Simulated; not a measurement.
# EuPtGe3 (I4mm): seeking the equilibrium cell

Aim: the volume at which the pressure of EuPtGe3 (I4mm) vanishes.

Program: an electronic-structure code. Level of theory: DFT PBE, scalar-relativistic, plane waves, PAW. These are calculated values, not measurements.

## 1. Starting point

The structure is tetragonal, space group I4mm (No. 107). The conventional cell has a = 4.463 Å, b = 4.463 Å, c = 10.062 Å, α = 90.00°, β = 90.00°, γ = 90.00°. Eu (site symmetry 4mm) is surrounded by 12 Ge at 3.30 to 3.41 Å and 5 Pt at 3.49 to 3.55 Å. Ge (site symmetry 4mm) is surrounded by 1 Pt at 2.45 Å and 4 Ge at 2.68 Å. Ge (site symmetry 2mm) is surrounded by 2 Pt at 2.49 Å and 2 Ge at 2.68 Å. Pt (site symmetry 4mm) has 5 Ge at 2.45 to 2.49 Å as nearest neighbours.

Coordinates:

```cif
data_structure
_symmetry_space_group_name_H-M 'I4mm'
_symmetry_Int_Tables_number 107
_cell_length_a 4.4633
_cell_length_b 4.4633
_cell_length_c 10.0625
_cell_angle_alpha 90.000
_cell_angle_beta 90.000
_cell_angle_gamma 90.000
_cell_volume 200.46
loop_
_atom_site_label
_atom_site_type_symbol
_atom_site_symmetry_multiplicity
_atom_site_Wyckoff_symbol
_atom_site_fract_x
_atom_site_fract_y
_atom_site_fract_z
_atom_site_occupancy
Eu1 Eu 2 a 0.00000 0.00000 0.00000 1
Ge1 Ge 2 a 0.00000 0.00000 0.40450 1
Ge2 Ge 4 b 0.00000 0.50000 0.25688 1
Pt1 Pt 2 a 0.50000 0.50000 0.14751 1
```

Starting moments: Eu 7.00 μB.

## 2. First run, at the start cell

input.yaml reads:

```yaml
crystal:
  lattice:
    - [-2.23165, 2.23165, 5.03125]
    - [2.23165, -2.23165, 5.03125]
    - [2.23165, 2.23165, -5.03125]
  atoms:
    - { symbol: Eu, position: [0.0, 0.0, 0.0], spin: 7.0 }
    - { symbol: Ge, position: [0.4045, 0.4045, 0.0] }
    - { symbol: Ge, position: [0.75688, 0.25688, 0.5] }
    - { symbol: Ge, position: [0.25688, 0.75688, 0.5] }
    - { symbol: Pt, position: [0.64751, 0.64751, 0.0] }
basis:
  ecutwfc: 420
  ecutrho_ratio: 4
kpoints:
  mp_grid: { grid: [12, 12, 12] }
hamiltonian:
  xc: pbe
scf:
  occupations: { method: gaussian, width: 0.05 }
output:
  forces: true
  stress: true
  eigenvalues: true
  populations: true
magnetization:
  spin_polarized: true
relax:
  f_tol: 0.01
  max_steps: 60
  cell: { stress_tol: 0.04 }
```

On the command line:

```bash
$ dft run input.yaml --threads 4 --pin off --max-ram 10240MiB --backend cpu --events-out ev --progress --plain --runs-dir out
```

What it wrote:

```text
Warning: RAYON_NUM_THREADS=4 ignored (pool sized by the plan → 4); use --threads N
Eu: projections on atomic orbitals take those of the free atom [Kr 4d10] 4f7 5s2 5p6 5d0 6s2, of charge +0.00 (hamiltonian.pseudopotentials.projection_atoms); the dataset's partial waves leave at most 1.0e-3 of an orbital's norm unspanned inside its sphere
Engine: dft, aarch64-unknown-linux-gnu
Pseudopotentials: kind: paw
Pseudopotential: Eu, paw, valence charge 17, recommended cutoff 420 eV (normal), Eu.paw
Pseudopotential: Ge, paw, valence charge 14, recommended cutoff 420 eV (normal), Ge.paw
Pseudopotential: Pt, paw, valence charge 18, recommended cutoff 420 eV (normal), Pt.paw
Functional definition: PBE
  parameter kappa = 0.804
  parameter beta = 0.06672455060314922
  exchange = pbe_x(kappa = kappa, mu = beta*pi^2/3)
  correlation = pbe_c(beta = beta)
Crystal: 5 atoms, lattice volume = 100.228 Å³
Basis set: ecut = 420 eV, 1977 PW (Γ), exchange–correlation on 80×80×80 points (8 copies of the dense FFT grid, shifted against one another)
Bands: 51, of which v1, the nominal top of the filled ones, is band 39 counted from 1 (38 counted from 0)
Symmetry: 8 space group operations
Space group: I4mm (ITA 107), of the structure as read, at distance tolerance 4.6e-5 Å
Magnetic group: BNS 107.227 (UNI 887), of the structure as read, at distance tolerance 4.6e-5 Å
k-points: 163 of 1728 (time reversal used)
Non-local potential: Eu, projectors of the file, l = 0: 3, l = 1: 2, l = 2: 2, l = 3: 3
Non-local potential: Ge, projectors of the file, l = 0: 2, l = 1: 2, l = 2: 3, l = 3: 1
Non-local potential: Pt, projectors of the file, l = 0: 3, l = 1: 2, l = 2: 2, l = 3: 1
PAW form: soft (Blöchl's): semilocal exchange-correlation on the pseudo side does not see the compensation charge
PAW one-centre angular grid: Eu, 590 points (default); XC on 64 Gauss nodes
PAW one-centre angular grid: Ge, 590 points (default); XC on 64 Gauss nodes
PAW one-centre angular grid: Pt, 590 points (default); XC on 64 Gauss nodes
Initial density: superposition of atomic densities (chi_scale 0.1, normalization cell)
Starting moments: Σ|m| = 7 μB on 1 of 5 sites
Initial wavefunctions: pseudopotential atomic-orbital guess
Functional: x = pbe(κ = 0.804, μ = 0.2195149727645171), c = pbe(β = 0.06672455060314922)
SCF iter   1: F=—  HF=-34177.538090 eV  |F-HF|=—  |Δ(HF+E_count)|=         —  Δρ=3.94e-2 (↑3.94e-2 ↓3.13e-2)  dr2=4.74e0  dr2_m=3.31e-1  M=6.662 μB ∫|m|=6.866 μB  β_m=0.30  ethr=3.10e-3  ⟨swp⟩=6.4  Hψ=56180  notcnv=0  defer=4
Mixer restart at iter 1: flushing history
preconditioner: auto → Kerker (q_TF=auto, 2.611 Å⁻¹)  [metal: Δε(μ)=0.001 eV  Ē_g=17.972 eV  σ=0.050 eV  W_gap=0.01  n_scr=32 (ndim 8)  ℏωp=30.4 eV  f_vac=0.000  D(μ)=5.28/eV (n_scr^D=44)]
spin=Collinear: Kerker preconditioning applied to the charge; magnetization (m = ρ↑ − ρ↓) channel mixes plain (no charge-response kernel on spin).
SCF iter   2: F=—  HF=-34177.243189 eV  |F-HF|=—  |Δ(HF+E_count)|=   2.95e-1  Δρ=2.23e-2 (↑2.23e-2 ↓1.71e-2)  dr2=9.35e-1  dr2_m=1.44e-1  M=6.631 μB ∫|m|=6.837 μB  β_m=0.43  ethr=3.10e-3  ⟨swp⟩=2.0  Hψ=25202  notcnv=0  defer=1130
SCF iter   3: F=—  HF=-34177.444871 eV  |F-HF|=—  |Δ(HF+E_count)|=   2.02e-1  Δρ=1.17e-2 (↑1.17e-2 ↓6.64e-3)  dr2=1.30e-1  dr2_m=4.04e-2  M=6.662 μB ∫|m|=6.861 μB  β_m=0.72  ethr=1.21e-3  ⟨swp⟩=2.1  Hψ=24731  notcnv=0  defer=1149
SCF iter   4: F=—  HF=-34177.698330 eV  |F-HF|=—  |Δ(HF+E_count)|=   2.53e-1  Δρ=3.09e-3 (↑3.09e-3 ↓1.63e-3)  dr2=2.44e-2  dr2_m=1.14e-3  M=6.740 μB ∫|m|=6.923 μB  β_m=0.77  ethr=1.68e-4  ⟨swp⟩=3.5  Hψ=35258  notcnv=0  defer=1140
SCF iter   5: F=—  HF=-34177.726900 eV  |F-HF|=—  |Δ(HF+E_count)|=   2.86e-2  Δρ=4.98e-3 (↑4.98e-3 ↓1.02e-3)  dr2=4.47e-2  dr2_m=4.30e-3  M=6.794 μB ∫|m|=6.965 μB  β_m=0.89  ethr=3.17e-5  ⟨swp⟩=2.0  Hψ=32023  notcnv=0  defer=1149
SCF iter   6: F=—  HF=-34177.745562 eV  |F-HF|=—  |Δ(HF+E_count)|=   1.87e-2  Δρ=7.25e-4 (↑7.25e-4 ↓6.41e-4)  dr2=4.33e-3  dr2_m=2.61e-5  M=6.826 μB ∫|m|=6.984 μB  β_m=0.90  ethr=3.17e-5  ⟨swp⟩=3.0  Hψ=33024  notcnv=0  defer=1149
SCF iter   7: F=—  HF=-34177.744844 eV  |F-HF|=—  |Δ(HF+E_count)|=   7.18e-4  Δρ=4.21e-4 (↑4.21e-4 ↓3.50e-4)  dr2=1.02e-3  dr2_m=1.39e-5  M=6.821 μB ∫|m|=6.981 μB  β_m=0.82  ethr=5.63e-6  ⟨swp⟩=2.0  Hψ=30755  notcnv=0  defer=1149
SCF iter   8: F=—  HF=-34177.744496 eV  |F-HF|=—  |Δ(HF+E_count)|=   3.48e-4  Δρ=1.57e-4 (↑1.57e-4 ↓1.55e-4)  dr2=1.37e-4  dr2_m=2.15e-6  M=6.817 μB ∫|m|=6.977 μB  β_m=0.80  ethr=1.33e-6  ⟨swp⟩=2.0  Hψ=26722  notcnv=0  defer=1149
SCF iter   9: F=—  HF=-34177.744455 eV  |F-HF|=—  |Δ(HF+E_count)|=   4.04e-5  Δρ=6.29e-5 (↑6.29e-5 ↓4.59e-5)  dr2=1.34e-5  dr2_m=4.01e-7  M=6.816 μB ∫|m|=6.976 μB  β_m=0.90  ethr=1.78e-7  ⟨swp⟩=2.0  Hψ=28118  notcnv=0  defer=1149
SCF iter  10: F=—  HF=-34177.743674 eV  |F-HF|=—  |Δ(HF+E_count)|=   7.81e-4  Δρ=2.80e-5 (↑2.80e-5 ↓1.21e-5)  dr2=1.90e-6  dr2_m=1.73e-7  M=6.815 μB ∫|m|=6.975 μB  β_m=0.95  ethr=1.74e-8  ⟨swp⟩=2.0  Hψ=28167  notcnv=0  defer=1149
SCF iter  11: F=—  HF=-34177.743675 eV  |F-HF|=—  |Δ(HF+E_count)|=   6.03e-7  Δρ=7.18e-6 (↑7.18e-6 ↓6.98e-6)  dr2=2.81e-7  dr2_m=1.09e-9  M=6.815 μB ∫|m|=6.975 μB  β_m=0.88  ethr=2.47e-9  ⟨swp⟩=2.0  Hψ=28104  notcnv=0  defer=1149
SCF iter  12: F=—  HF=-34177.743675 eV  |F-HF|=—  |Δ(HF+E_count)|=   4.62e-8  Δρ=3.32e-6 (↑3.32e-6 ↓2.54e-6)  dr2=3.32e-8  dr2_m=1.81e-9  M=6.815 μB ∫|m|=6.975 μB  β_m=0.90  ethr=3.64e-10  ⟨swp⟩=2.0  Hψ=28912  notcnv=0  defer=1149
SCF iter  13: F=-34177.743675 eV  HF=-34177.743675 eV  |F-HF|=9.57e-8  |Δ(HF+E_count)|=   2.43e-8  Δρ=9.12e-6 (↑9.12e-6 ↓9.57e-7)  dr2=9.07e-8  dr2_m=1.92e-8  M=6.815 μB ∫|m|=6.975 μB  ethr=4.31e-11  ⟨swp⟩=9.6  Hψ=69991  notcnv=0
SCF 1 converged in 13 iterations: F = -34177.743675 eV  dr2 = 9.07e-8
relax step   1: F+E_penalty+E_count = -34177.74367487 eV  Δ(F+E_penalty+E_count) = +0.000e0 eV  max|allowed force component| = 1.438e-1 eV/Å  Δτ_max = 0.0000 Å  P = +2.573 GPa  Ω = 100.228 Å³  (13 SCF iters, dr2 threshold 1.00e-7 eV, accepted)
[... 20 lines left out ...]
relax step   2: F+E_penalty+E_count = -34177.76423513 eV  Δ(F+E_penalty+E_count) = -2.056e-2 eV  max|allowed force component| = 5.014e-2 eV/Å  Δτ_max = 0.0258 Å  P = -0.623 GPa  Ω = 103.734 Å³  energy of the carried Pulay correction = -1.330e-3 eV  (11 SCF iters, dr2 threshold 5.00e-7 eV, accepted)
[... 14 lines left out ...]
relax step   3: F+E_penalty+E_count = -34177.76643131 eV  Δ(F+E_penalty+E_count) = -2.196e-3 eV  max|allowed force component| = 8.235e-3 eV/Å  Δτ_max = 0.0082 Å  P = -0.037 GPa  Ω = 103.038 Å³  energy of the carried Pulay correction = -1.070e-3 eV  (8 SCF iters, dr2 threshold 5.00e-7 eV, accepted)
[... 14 lines left out ...]
relax step   4: F+E_penalty+E_count = -34177.76646309 eV  Δ(F+E_penalty+E_count) = -3.177e-5 eV  max|allowed force component| = 3.902e-3 eV/Å  Δτ_max = 0.0008 Å  P = +0.003 GPa  Ω = 102.988 Å³  energy of the carried Pulay correction = -1.051e-3 eV  (9 SCF iters, dr2 threshold 4.11e-9 eV, accepted)
[... 17 lines left out ...]
relax step   5: F+E_penalty+E_count = -34177.76749061 eV  Δ(F+E_penalty+E_count) = -1.028e-3 eV  max|allowed force component| = 3.849e-3 eV/Å  Δτ_max = 0.0000 Å  P = +0.000 GPa  Ω = 102.988 Å³  stress off target by 1.28e-3 GPa  SCF on the basis re-selected at this cell (its energy is not comparable with the rows above)  (12 SCF iters)
basis re-selected at this cell: Δ(F+E_penalty+E_count) = -1.028e-3 eV, ΔP = -0.003 GPa vs the last step (what re-selecting the basis moved, of the pressure what is left beyond the Pulay correction that the steps carried, after the strain that the cell walked since its last selection, with what the two solves' SCF thresholds leave and, on support functions, any second-order correction that the steps lacked; it is no measure of the basis error at this ecutwfc). This SCF's stress stands 1.28e-3 GPa from its target on what of the cell is left free (relax.cell.stress_tol is 4.00e-2 GPa) and its largest allowed force component is 3.85e-3 eV/Å (relax.f_tol is 1.00e-2 eV/Å): within both
SCF converged after 12 iterations
Magnetization: 6.8291 μB (41.9145 up, 35.0855 down)
Absolute magnetization: 6.9806 μB (∫|ρ↑−ρ↓|, with the PAW one-centre terms)
Spin contamination: 0.0964 ħ² per cell (⟨S²⟩ above its minimum at these occupations)
Per-site moments (μB) at R_I (Å): [(6.758789907543125, 1.369588205033525), (-0.00747380669552857, 1.0146244495800891), (-0.010595712163332242, 1.0370830323924822), (-0.01059571216333202, 1.0370830323924822), (-0.014477456200224038, 1.0146244495800891)]
Free energy (F): -34177.767491 eV
Harris-Foulkes:  -34177.767491 eV  (|F-HF|=7.28e-12)
Internal energy: -34177.764491 eV  (E = F + TS)
E sigma→0 (E₀):  -34177.765991 eV
Entropy (-TS):   -0.003000 eV (-0.600 meV/atom)
Fermi energy:    13.409774 eV
--- Per-component energies (eV) ---
  E_band       = -534.314862
  E_kinetic    = 1325.814840
  E_local      = -10484.335946  (includes V_loc(G=0)·N_el)
  E_nonlocal   = 1920.513514
  E_hartree    = 4424.313297
  E_xc         = -669.076745
  E_vxc        = -703.952371  (∫ρ·V_xc dr)
  E_paw        = -21896.476304  (= ΣΔE_a)
  E_vpaw       = -1440.982645  (= ΣTr[D̂ρ^β])
  E_aug_tail   = 0.001220  (compensation charges beyond the density's cutoff)
  E_ewald      = -8798.518366
  E_smearing   = -0.003000  (= −TS)
  E_closure    = -0.000000  (closes the sum)
  Σ components = -34177.767491   (vs F -34177.767491, Δ=0.00e0)
--- Forces (eV/Å), atoms counted from 1 ---
  atom   1  Eu     0.00000000     0.00000000     0.00025096
  atom   2  Ge    -0.00000000     0.00000000     0.00188413
  atom   3  Ge     0.00000000    -0.00000000     0.00085710
  atom   4  Ge    -0.00000000    -0.00000000     0.00085710
  atom   5  Pt     0.00000000    -0.00000000    -0.00384913
  max |Σ_I F_I| component: 1.62e-7 eV/Å
--- Stress (GPa, compression-positive) ---
        0.000942       0.000000      -0.000000
        0.000000       0.000942      -0.000000
       -0.000000       0.000000      -0.001276
  P = ⅓ Tr σ = 0.0002 GPa (0.002 kbar)
--- Band table (eV; the first three rows and the last of 326) ---
  k-point 0 ↑: bands = ["-85.5206", "-39.7553", "-39.7553", "-39.7518", "-27.9588", "-11.3406", "-11.3372", "-11.3107", "-11.3051", "-11.3051", "-11.2456", "-11.2412", "-11.2271", "-11.2271", "-11.2184", "-11.1552", "-11.1384", "-11.1231", "-11.1088", "-11.1088", "-6.7606", "-6.6888", "-6.6888", "1.2812", "5.9127", "6.0583", "8.2198", "8.2198", "9.2996", "9.7864", "10.0856", "10.1130", "11.3935", "11.3935", "12.8125", "12.8125", "13.0649", "13.0649", "13.0807", "13.1151", "13.1266", "13.9049", "13.9049", "14.0393", "14.1892", "16.4539", "17.1956", "17.2873", "17.2873", "17.4968", "18.3850"]
[... 3 lines left out ...]
--- Relaxed structure (4 steps of the walk, 4 accepted, 1 SCFs on fresh bases) ---
  F+E_penalty+E_count = -34177.76749061 eV   max|allowed force component| = 3.849e-3 eV/Å   (the final SCF, on the basis selected at the relaxed cell)
  cell:  # Å, volume = 102.9882 Å³
    - [-2.2566445135501296, 2.2566445135501296, 5.055930604583129]
    - [2.2566445135501296, -2.2566445135501296, 5.055930604583129]
    - [2.2566445135501296, 2.2566445135501296, -5.055930604583129]
  atoms:
    - { symbol: Eu, position: [-0.0016724052127532346, -0.0016724052127532346, 1.5137267870849406e-34] }
    - { symbol: Ge, position: [0.40461930542549174, 0.40461930542549174, -1.675455999648621e-33] }
    - { symbol: Ge, position: [0.7574776192924586, 0.25747761929245866, 0.5] }
    - { symbol: Ge, position: [0.25747761929245866, 0.7574776192924586, 0.5] }
    - { symbol: Pt, position: [0.6478678612023443, 0.6478678612023443, 5.390673040888864e-34] }
--- Löwdin populations: 5 sites ---
  site symbol       q [e]    m [muB]
     0     Eu     16.9573     6.9140
     1     Ge     14.0972    -0.0200
     2     Ge     14.0819    -0.0243
     3     Ge     14.0819    -0.0243
     4     Pt     17.5789    -0.0168
  spilling = 0.002633 (of n_electrons = 77.000000)
```

Run time: 6.4 min. Hardware: 4 threads of Arm Neoverse V1, shared host; peak memory 1.4 GiB.

The steps of the relaxation:

| step | energy from step 1 (meV/atom) | largest force component (eV/Å) | pressure (GPa) | volume (Å³/atom) |
| --- | --- | --- | --- | --- |
| 1 | 0.0 | 0.144 | 2.57 | 20.046 |
| 2 | -4.1 | 0.050 | -0.62 | 20.747 |
| 3 | -4.6 | 0.008 | -0.04 | 20.608 |
| 4 | -4.6 | 0.004 | 0.00 | 20.598 |
| 5 | -4.8 | 0.004 | 0.00 | 20.598 |

Step 1 is the start. Step 5 repeats the geometry before it on a plane-wave basis chosen anew for the final cell, which shifts the energy by -0.2 meV/atom.

Result: volume 20.598 Å³/atom, pressure 0.00 GPa, no gap, moments in the atoms' spheres Eu 6.76 μB.

## 3. Outcome

```
              quantity                                                                       value
                volume                                                              20.598 Å³/atom
              pressure                                                                    0.00 GPa
     conventional cell  a = 4.513 Å, b = 4.513 Å, c = 10.112 Å, α = 90.00°, β = 90.00°, γ = 90.00°
       gap on the mesh                                                                none (metal)
moments in the spheres                                                                  Eu 6.76 μB
```

**Reading.** The volume went from 20.05 to 20.60 Å³/atom (+2.8 %), where 0.00 GPa is left. Only the order of the starting moments is followed; others weren't tried in this session. Spin–orbit coupling is left out, though the cell holds Pt; in elements this heavy it can shift levels and gaps by tenths of an eV. No U acts on the 4f shell, so its levels can lie too near the Fermi level.
